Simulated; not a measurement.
**C₁₈H₃₈S: single points with varied inputs**

How do the results and run time of C₁₈H₃₈S respond when the settings are drawn wide?

Computed with an electronic-structure code, Gaussian basis. Level: the settings change from run to run.

## 1. The molecule

An earlier PBE-D4/def2-SVP relaxation fixed the geometry.

SMILES `CCCCCCCCCCCCCCCCCCS`, 57 atoms, charge 0, spin multiplicity 1.

Atoms are counted from 1 here; the program's logs count them from 0.

Bond lengths: C1–C2 1.529 Å, C1–H20 1.109 Å, C1–H21 1.110 Å, C1–H22 1.110 Å, C2–C3 1.533 Å, C2–H23 1.113 Å, C2–H24 1.112 Å, C3–C4 1.535 Å, C3–H25 1.113 Å, C3–H26 1.114 Å, C4–C5 1.534 Å, C4–H27 1.114 Å, C4–H28 1.111 Å, C5–C6 1.535 Å, C5–H29 1.114 Å, C5–H30 1.111 Å, C6–C7 1.532 Å, C6–H31 1.113 Å and more. Angles: C2–C1–H20 111.9°, C2–C1–H21 111.3°, C2–C1–H22 111.4°, H20–C1–H21 107.5°, H20–C1–H22 107.5°, H21–C1–H22 107.1°, C1–C2–C3 113.2°, C1–C2–H23 109.7°, C1–C2–H24 109.3°, C3–C2–H23 108.9°, C3–C2–H24 109.9°, H23–C2–H24 105.6°, C2–C3–C4 115.1°, C2–C3–H25 108.5°, C2–C3–H26 109.1°, C4–C3–H25 108.9°, C4–C3–H26 109.2°, H25–C3–H26 105.5° and more.

## 2. PBE0/def2-SVPD

Set apart from the defaults: multiplicity 3, atoms shaken by 0.08 Å, density fitting with def2-universal-jkfit, D3(BJ) dispersion, the search for lower states set to off.

File in.yaml:

```yaml
crystal:
  periodic: [false, false, false]
  atoms:
    - {symbol: C, position_ang: [-9.630914, 1.246534, -0.152475]}
    - {symbol: C, position_ang: [-8.157452, 1.003652, -0.649167]}
    - {symbol: C, position_ang: [-7.366739, -0.163327, -0.002698]}
    - {symbol: C, position_ang: [-5.775153, -0.301504, -0.496975]}
    - {symbol: C, position_ang: [-5.074867, 0.992099, -0.132118]}
    - {symbol: C, position_ang: [-3.496263, 0.816036, -0.577784]}
    - {symbol: C, position_ang: [-2.632253, -0.253359, 0.063827]}
    - {symbol: C, position_ang: [-1.327068, -0.320540, -0.414306]}
    - {symbol: C, position_ang: [-0.562818, -1.589242, 0.383058]}
    - {symbol: C, position_ang: [0.971990, -1.668237, -0.191659]}
    - {symbol: C, position_ang: [1.922610, -0.529617, 0.198491]}
    - {symbol: C, position_ang: [3.265323, -0.661542, -0.383221]}
    - {symbol: C, position_ang: [4.026848, -1.846309, 0.358477]}
    - {symbol: C, position_ang: [5.613867, -1.833390, -0.099158]}
    - {symbol: C, position_ang: [6.694835, -1.158689, 0.865312]}
    - {symbol: C, position_ang: [6.379139, 0.298322, 1.063090]}
    - {symbol: C, position_ang: [6.642022, 0.975435, -0.214128]}
    - {symbol: C, position_ang: [6.476745, 2.586101, -0.152591]}
    - {symbol: S, position_ang: [7.619296, 3.510875, 1.015839]}
    - {symbol: H, position_ang: [-10.121265, 1.943314, -0.722333]}
    - {symbol: H, position_ang: [-9.526936, 1.291978, 0.859973]}
    - {symbol: H, position_ang: [-10.206971, 0.127300, -0.326168]}
    - {symbol: H, position_ang: [-8.014524, 0.664149, -1.728917]}
    - {symbol: H, position_ang: [-7.589989, 2.070572, -0.530634]}
    - {symbol: H, position_ang: [-7.740577, -1.057185, -0.152439]}
    - {symbol: H, position_ang: [-7.237113, 0.127845, 1.054331]}
    - {symbol: H, position_ang: [-5.761533, -0.318344, -1.512888]}
    - {symbol: H, position_ang: [-5.364801, -1.247227, 0.002438]}
    - {symbol: H, position_ang: [-4.963576, 1.073194, 0.867700]}
    - {symbol: H, position_ang: [-5.312545, 1.891239, -0.426184]}
    - {symbol: H, position_ang: [-2.872448, 1.801643, -0.586537]}
    - {symbol: H, position_ang: [-3.419787, 0.741251, -1.702205]}
    - {symbol: H, position_ang: [-2.645018, -0.216006, 1.120264]}
    - {symbol: H, position_ang: [-3.242536, -1.256401, -0.072067]}
    - {symbol: H, position_ang: [-1.263079, -0.576330, -1.459889]}
    - {symbol: H, position_ang: [-0.755360, 0.582785, -0.068647]}
    - {symbol: H, position_ang: [-1.177466, -2.531888, 0.079623]}
    - {symbol: H, position_ang: [-0.527733, -1.457289, 1.549339]}
    - {symbol: H, position_ang: [1.324370, -2.580032, 0.310914]}
    - {symbol: H, position_ang: [0.944850, -1.905771, -1.322696]}
    - {symbol: H, position_ang: [2.010002, -0.236501, 1.324139]}
    - {symbol: H, position_ang: [1.308152, 0.503664, -0.190010]}
    - {symbol: H, position_ang: [3.760025, 0.228080, 0.005013]}
    - {symbol: H, position_ang: [3.487703, -0.730969, -1.384977]}
    - {symbol: H, position_ang: [3.560127, -2.811025, 0.056618]}
    - {symbol: H, position_ang: [4.084935, -1.846246, 1.458477]}
    - {symbol: H, position_ang: [5.663848, -1.696941, -1.265332]}
    - {symbol: H, position_ang: [5.854685, -2.982817, 0.028904]}
    - {symbol: H, position_ang: [6.522087, -1.630077, 1.709833]}
    - {symbol: H, position_ang: [7.519344, -1.321902, 0.586479]}
    - {symbol: H, position_ang: [5.513007, 0.585808, 1.474935]}
    - {symbol: H, position_ang: [7.164516, 0.709389, 1.715249]}
    - {symbol: H, position_ang: [5.952175, 0.755097, -1.010947]}
    - {symbol: H, position_ang: [7.802332, 0.983134, -0.729051]}
    - {symbol: H, position_ang: [5.381356, 2.768996, 0.239080]}
    - {symbol: H, position_ang: [6.733654, 3.141421, -1.090715]}
    - {symbol: H, position_ang: [7.041550, 3.099536, 2.096976]}
basis:
  gaussian: {orbitals: def2-SVPD, fitting: {mean_field: def2-universal-jkfit}}
magnetization: {spin_polarized: true, initial_magnetization: 2}
hamiltonian: {xc: {name: PBE0}, dispersion: d3bj}
scf: {lower_state_search: off}
output: {forces: true}
```

The run is started by

```bash
dft run in.yaml --threads 2 --pin off --events-out ev --progress --plain --max-ram 22528MiB --backend cuda --devices 0, --max-vram 18GiB
```

Log:

```text
Functional definition: PBE0
  name "PBE0"
  cite "Adamo & Barone, J. Chem. Phys. 110, 6158 (1999) doi:10.1063/1.478522"
  cite "Perdew, Burke & Ernzerhof, Phys. Rev. Lett. 77, 3865 (1996) doi:10.1103/PhysRevLett.77.3865"
  parent pbe
  parameter a = 0.25
  parameter kappa = 0.804
  parameter beta = 0.06672455060314922
  exchange = (1 - a)*pbe_x(kappa = kappa, mu = beta*pi^2/3) + a*exact_x
  correlation = pbe_c(beta = beta)
these checks for a lower state are left out or cut short: stability, starts, cluster_reference, orbital_swaps, neighbouring_geometries, increment
2162 factors; integrals over basis functions are off by at most 3.3e-1 eV
mean field evaluation 1: about -30035.6491 eV, gradient 7.6e1 eV
mean field evaluation 2: about -30003.4138 eV, gradient 1.0e2 eV
mean field evaluation 4: about -30056.8537 eV, gradient 2.6e1 eV
mean field evaluation 8: about -30066.0363 eV, gradient 1.3e0 eV
mean field evaluation 16: about -30066.0522 eV, gradient 1.1e-2 eV
mean field -30066.05225182 eV, -1104.9070407522 hartree, gradient 9.5e-6 eV, S^2 2.005286; 0 other end points of the search recorded, 0 dependent functions left out
the calculation of the forces begins
reference -30066.05234925 eV, -1104.9070443327 hartree; 82, 80 occupied and 609, 611 virtual orbitals, 2162 factors
Total energy: -30067.38073822 eV, -1104.9558617268 hartree
Atom 0 at    -9.630914     1.246534    -0.152475 Å, force     1.760956    -7.209130    -2.856667 eV/Å
Atom 1 at    -8.157452     1.003652    -0.649167 Å, force     1.356726     1.004476    -1.289501 eV/Å
Atom 2 at    -7.366739    -0.163327    -0.002698 Å, force     4.516497     5.988379     1.111726 eV/Å
Atom 3 at    -5.775153    -0.301504    -0.496975 Å, force    -3.201309     1.239074     3.959436 eV/Å
Atom 4 at    -5.074867     0.992099    -0.132118 Å, force     5.882969    -6.372292    -0.979858 eV/Å
Atom 5 at    -3.496263     0.816036    -0.577784 Å, force    -0.013441     2.496989    -1.344854 eV/Å
Atom 6 at    -2.632253    -0.253359     0.063827 Å, force    -6.382374    -1.679906    -0.223751 eV/Å
Atom 7 at    -1.327068    -0.320540    -0.414306 Å, force     5.177863    -2.321513     2.118586 eV/Å
Atom 8 at    -0.562818    -1.589242     0.383058 Å, force     0.599395     1.277664    -1.687885 eV/Å
Atom 9 at     0.971990    -1.668237    -0.191659 Å, force    -2.047199    -1.224589     1.084789 eV/Å
Atom 10 at     1.922610    -0.529617     0.198491 Å, force    -4.192483     3.320995    -0.666401 eV/Å
Atom 11 at     3.265323    -0.661542    -0.383221 Å, force     1.916303    -0.466644     5.245405 eV/Å
Atom 12 at     4.026848    -1.846309     0.358477 Å, force     2.268270     0.771481    -1.882577 eV/Å
Atom 13 at     5.613867    -1.833390    -0.099158 Å, force    -0.675969    -3.436738    -0.427430 eV/Å
Atom 14 at     6.694835    -1.158689     0.865312 Å, force   -14.636310     3.822512    -0.694828 eV/Å
Atom 15 at     6.379139     0.298322     1.063090 Å, force     5.803363    -0.699854    -1.299420 eV/Å
Atom 16 at     6.642022     0.975435    -0.214128 Å, force     2.914897     4.330530    -2.843742 eV/Å
Atom 17 at     6.476745     2.586101    -0.152591 Å, force    -2.467643    -1.258650     0.486509 eV/Å
Atom 18 at     7.619296     3.510875     1.015839 Å, force     3.184770     2.075879    -1.907511 eV/Å
Atom 19 at   -10.121265     1.943314    -0.722333 Å, force    -1.426471     2.252028    -1.014422 eV/Å
Atom 20 at    -9.526936     1.291978     0.859973 Å, force    -0.390252     1.027718     3.296631 eV/Å
Atom 21 at   -10.206971     0.127300    -0.326168 Å, force     1.230635     3.074580     0.397944 eV/Å
Atom 22 at    -8.014524     0.664149    -1.728917 Å, force    -0.950582     1.182708     0.576124 eV/Å
Atom 23 at    -7.589989     2.070572    -0.530634 Å, force    -0.972726    -2.544878    -0.258472 eV/Å
Atom 24 at    -7.740577    -1.057185    -0.152439 Å, force    -2.734437    -4.833166    -0.544800 eV/Å
Atom 25 at    -7.237113     0.127845     1.054331 Å, force    -0.314973    -0.803159     0.227599 eV/Å
Atom 26 at    -5.761533    -0.318344    -1.512888 Å, force     0.034115    -0.894673    -3.572446 eV/Å
Atom 27 at    -5.364801    -1.247227     0.002438 Å, force    -0.305332     1.432765    -0.761866 eV/Å
Atom 28 at    -4.963576     1.073194     0.867700 Å, force    -0.018045     0.193834     4.114101 eV/Å
Atom 29 at    -5.312545     1.891239    -0.426184 Å, force    -2.333965     4.820307    -2.569457 eV/Å
Atom 30 at    -2.872448     1.801643    -0.586537 Å, force    -1.234384    -0.904596     0.945428 eV/Å
Atom 31 at    -3.419787     0.741251    -1.702205 Å, force    -0.527172    -0.751827     0.591999 eV/Å
Atom 32 at    -2.645018    -0.216006     1.120264 Å, force    -0.037785     0.660197     1.743732 eV/Å
Atom 33 at    -3.242536    -1.256401    -0.072067 Å, force     1.305455     1.327673    -0.133447 eV/Å
Atom 34 at    -1.263079    -0.576330    -1.459889 Å, force     0.344750     0.349263    -0.755827 eV/Å
Atom 35 at    -0.755360     0.582785    -0.068647 Å, force    -0.283742    -0.404144    -0.955003 eV/Å
Atom 36 at    -1.177466    -2.531888     0.079623 Å, force     1.216169     1.309734     0.732563 eV/Å
Atom 37 at    -0.527733    -1.457289     1.549339 Å, force    -0.276108    -0.142411    -2.088117 eV/Å
Atom 38 at     1.324370    -2.580032     0.310914 Å, force     0.328553    -0.260581    -0.303795 eV/Å
Atom 39 at     0.944850    -1.905771    -1.322696 Å, force     0.161976     0.677020     1.540980 eV/Å
Atom 40 at     2.010002    -0.236501     1.324139 Å, force    -0.278862    -1.202649    -1.583301 eV/Å
Atom 41 at     1.308152     0.503664    -0.190010 Å, force     1.911410    -2.359322     0.654907 eV/Å
Atom 42 at     3.760025     0.228080     0.005013 Å, force     0.572613     0.467122    -0.377531 eV/Å
Atom 43 at     3.487703    -0.730969    -1.384977 Å, force    -0.253079    -0.279939    -2.858406 eV/Å
Atom 44 at     3.560127    -2.811025     0.056618 Å, force     0.450634     0.355887     0.089409 eV/Å
Atom 45 at     4.084935    -1.846246     1.458477 Å, force    -0.648454     0.493206    -0.032879 eV/Å
Atom 46 at     5.663848    -1.696941    -1.265332 Å, force     0.234830     0.288411     2.130592 eV/Å
Atom 47 at     5.854685    -2.982817     0.028904 Å, force    -0.131172     1.867689    -0.515636 eV/Å
Atom 48 at     6.522087    -1.630077     1.709833 Å, force    -0.653621    -2.655294     4.776042 eV/Å
Atom 49 at     7.519344    -1.321902     0.586479 Å, force    12.551182    -2.174533    -4.481358 eV/Å
Atom 50 at     5.513007     0.585808     1.474935 Å, force    -3.932641     0.602936     1.591737 eV/Å
Atom 51 at     7.164516     0.709389     1.715249 Å, force    -0.081719    -0.070798     0.543476 eV/Å
Atom 52 at     5.952175     0.755097    -1.010947 Å, force    -0.274078    -0.702215    -0.592987 eV/Å
Atom 53 at     7.802332     0.983134    -0.729051 Å, force    -2.884596    -0.955148     1.651747 eV/Å
Atom 54 at     5.381356     2.768996     0.239080 Å, force     1.393861     0.032763    -0.680632 eV/Å
Atom 55 at     6.733654     3.141421    -1.090715 Å, force    -0.467406    -0.692547     0.332372 eV/Å
Atom 56 at     7.041550     3.099536     2.096976 Å, force    -2.089861    -1.442621     2.240972 eV/Å
Dipole moment:    -0.131319    -0.357226     0.098248 e Å
Checks for a lower state left out: stability, starts, cluster_reference, orbital_swaps, neighbouring_geometries, increment
```

It took 7.5 s on 1 × H100 (card shared with other runs) with 2 threads of AMD EPYC 7R13, shared host; peak host memory 1.4 GiB.

Largest force 15.143 eV/Å, dipole 1.89 D, ⟨S²⟩ 2.005.

## 3. BLYP/6-31G

Set apart from the defaults: charge -1, multiplicity 2, the search for lower states set to full.

File in.yaml:

```yaml
crystal:
  periodic: [false, false, false]
  atoms:
    - {symbol: C, position_ang: [-9.572010, 1.099323, -0.243108]}
    - {symbol: C, position_ang: [-8.118314, 1.016135, -0.709826]}
    - {symbol: C, position_ang: [-7.319624, -0.087239, -0.005714]}
    - {symbol: C, position_ang: [-5.868000, -0.244295, -0.479044]}
    - {symbol: C, position_ang: [-4.957533, 0.948449, -0.160889]}
    - {symbol: C, position_ang: [-3.506276, 0.791163, -0.635467]}
    - {symbol: C, position_ang: [-2.712707, -0.318335, 0.062382]}
    - {symbol: C, position_ang: [-1.254143, -0.410375, -0.393921]}
    - {symbol: C, position_ang: [-0.466955, -1.529635, 0.295654]}
    - {symbol: C, position_ang: [0.990417, -1.678781, -0.162704]}
    - {symbol: C, position_ang: [1.900549, -0.503408, 0.215631]}
    - {symbol: C, position_ang: [3.356869, -0.633243, -0.252591]}
    - {symbol: C, position_ang: [4.126239, -1.815295, 0.355901]}
    - {symbol: C, position_ang: [5.612867, -1.910590, -0.039892]}
    - {symbol: C, position_ang: [6.602550, -1.176246, 0.881711]}
    - {symbol: C, position_ang: [6.454439, 0.346132, 1.008834]}
    - {symbol: C, position_ang: [6.698414, 1.120157, -0.288062]}
    - {symbol: C, position_ang: [6.512269, 2.633731, -0.163754]}
    - {symbol: S, position_ang: [7.678001, 3.487512, 0.976935]}
    - {symbol: H, position_ang: [-10.129978, 1.900187, -0.769255]}
    - {symbol: H, position_ang: [-9.634410, 1.309600, 0.845423]}
    - {symbol: H, position_ang: [-10.109553, 0.144365, -0.422658]}
    - {symbol: H, position_ang: [-8.086279, 0.840097, -1.808824]}
    - {symbol: H, position_ang: [-7.625127, 1.999819, -0.550703]}
    - {symbol: H, position_ang: [-7.851793, -1.054306, -0.146803]}
    - {symbol: H, position_ang: [-7.328898, 0.099588, 1.092825]}
    - {symbol: H, position_ang: [-5.857377, -0.426457, -1.578450]}
    - {symbol: H, position_ang: [-5.444810, -1.163282, -0.019635]}
    - {symbol: H, position_ang: [-4.967161, 1.129389, 0.938665]}
    - {symbol: H, position_ang: [-5.380673, 1.867903, -0.619301]}
    - {symbol: H, position_ang: [-2.972226, 1.756148, -0.488788]}
    - {symbol: H, position_ang: [-3.497904, 0.610523, -1.734795]}
    - {symbol: H, position_ang: [-2.743592, -0.152631, 1.163792]}
    - {symbol: H, position_ang: [-3.204796, -1.302259, -0.104116]}
    - {symbol: H, position_ang: [-1.222590, -0.567756, -1.496498]}
    - {symbol: H, position_ang: [-0.758721, 0.570542, -0.219057]}
    - {symbol: H, position_ang: [-0.998818, -2.492226, 0.127150]}
    - {symbol: H, position_ang: [-0.488513, -1.367070, 1.397696]}
    - {symbol: H, position_ang: [1.400644, -2.616516, 0.269425]}
    - {symbol: H, position_ang: [1.016738, -1.819884, -1.267986]}
    - {symbol: H, position_ang: [1.882272, -0.374472, 1.322679]}
    - {symbol: H, position_ang: [1.480583, 0.437258, -0.201565]}
    - {symbol: H, position_ang: [3.884100, 0.316637, -0.023483]}
    - {symbol: H, position_ang: [3.379450, -0.725344, -1.362991]}
    - {symbol: H, position_ang: [3.617851, -2.756253, 0.055494]}
    - {symbol: H, position_ang: [4.041537, -1.778611, 1.467174]}
    - {symbol: H, position_ang: [5.735776, -1.567901, -1.091786]}
    - {symbol: H, position_ang: [5.912703, -2.980053, -0.049848]}
    - {symbol: H, position_ang: [6.523667, -1.620850, 1.898452]}
    - {symbol: H, position_ang: [7.636822, -1.401473, 0.537822]}
    - {symbol: H, position_ang: [5.447464, 0.598982, 1.411872]}
    - {symbol: H, position_ang: [7.180557, 0.705570, 1.769803]}
    - {symbol: H, position_ang: [6.002729, 0.765079, -1.080957]}
    - {symbol: H, position_ang: [7.725552, 0.907017, -0.657042]}
    - {symbol: H, position_ang: [5.473187, 2.887374, 0.134484]}
    - {symbol: H, position_ang: [6.690670, 3.127854, -1.140401]}
    - {symbol: H, position_ang: [7.113875, 3.058221, 2.140091]}
basis:
  gaussian: {orbitals: 6-31G}
total_charge: -1
magnetization: {spin_polarized: true, initial_magnetization: 1}
hamiltonian: {xc: {name: BLYP}}
scf: {lower_state_search: full}
output: {forces: true}
```

Launched as before.

Log, shortened:

```text
Functional definition: BLYP
  name "BLYP"
  cite "Becke, Phys. Rev. A 38, 3098 (1988) doi:10.1103/PhysRevA.38.3098"
  cite "Lee, Yang & Parr, Phys. Rev. B 37, 785 (1988) doi:10.1103/PhysRevB.37.785"
[...]
3642 factors; integrals over basis functions are off by at most 2.6e-4 eV
[...]
mean field -30101.60069643 eV, -1106.2134219961 hartree, gradient 1.8e-6 eV, S^2 0.750386; 12 other end points of the search recorded, 0 dependent functions left out
[...]
reference -30101.60152077 eV, -1106.2134522900 hartree; 82, 81 occupied and 169, 170 virtual orbitals, 3642 factors
Total energy: -30101.60152077 eV, -1106.2134522900 hartree
Atom 0 at    -9.572010     1.099323    -0.243108 Å, force    -0.671453    -0.019937     0.257204 eV/Å
Atom 1 at    -8.118314     1.016135    -0.709826 Å, force     0.149341     0.366733    -0.426863 eV/Å
[...]
Atom 47 at     5.912703    -2.980053    -0.049848 Å, force    -0.041587    -0.033963    -0.010143 eV/Å
Atom 48 at     6.523667    -1.620850     1.898452 Å, force    -0.020023    -0.011509    -0.044738 eV/Å
Atom 49 at     7.636822    -1.401473     0.537822 Å, force    -0.052841     0.006242     0.008154 eV/Å
Atom 50 at     5.447464     0.598982     1.411872 Å, force     0.198027     0.047227    -0.006422 eV/Å
Atom 51 at     7.180557     0.705570     1.769803 Å, force    -0.089260     0.021328     0.002385 eV/Å
Atom 52 at     6.002729     0.765079    -1.080957 Å, force     0.099067     0.004769     0.087619 eV/Å
Atom 53 at     7.725552     0.907017    -0.657042 Å, force     0.008555     0.053749     0.053262 eV/Å
Atom 54 at     5.473187     2.887374     0.134484 Å, force    -0.250761    -0.244428     0.079445 eV/Å
Atom 55 at     6.690670     3.127854    -1.140401 Å, force     0.023284    -0.058329     0.146092 eV/Å
Atom 56 at     7.113875     3.058221     2.140091 Å, force    -1.540797    -1.036026     1.889520 eV/Å
Dipole moment:    -1.715234    -1.378444    -0.315970 e Å
```

It took 17 s on 1 × H100 (card shared with other runs) with 2 threads of AMD EPYC 7R13, shared host.

Largest force 4.048 eV/Å, ⟨S²⟩ 0.750.

(Part 1 of 2 ends here.)
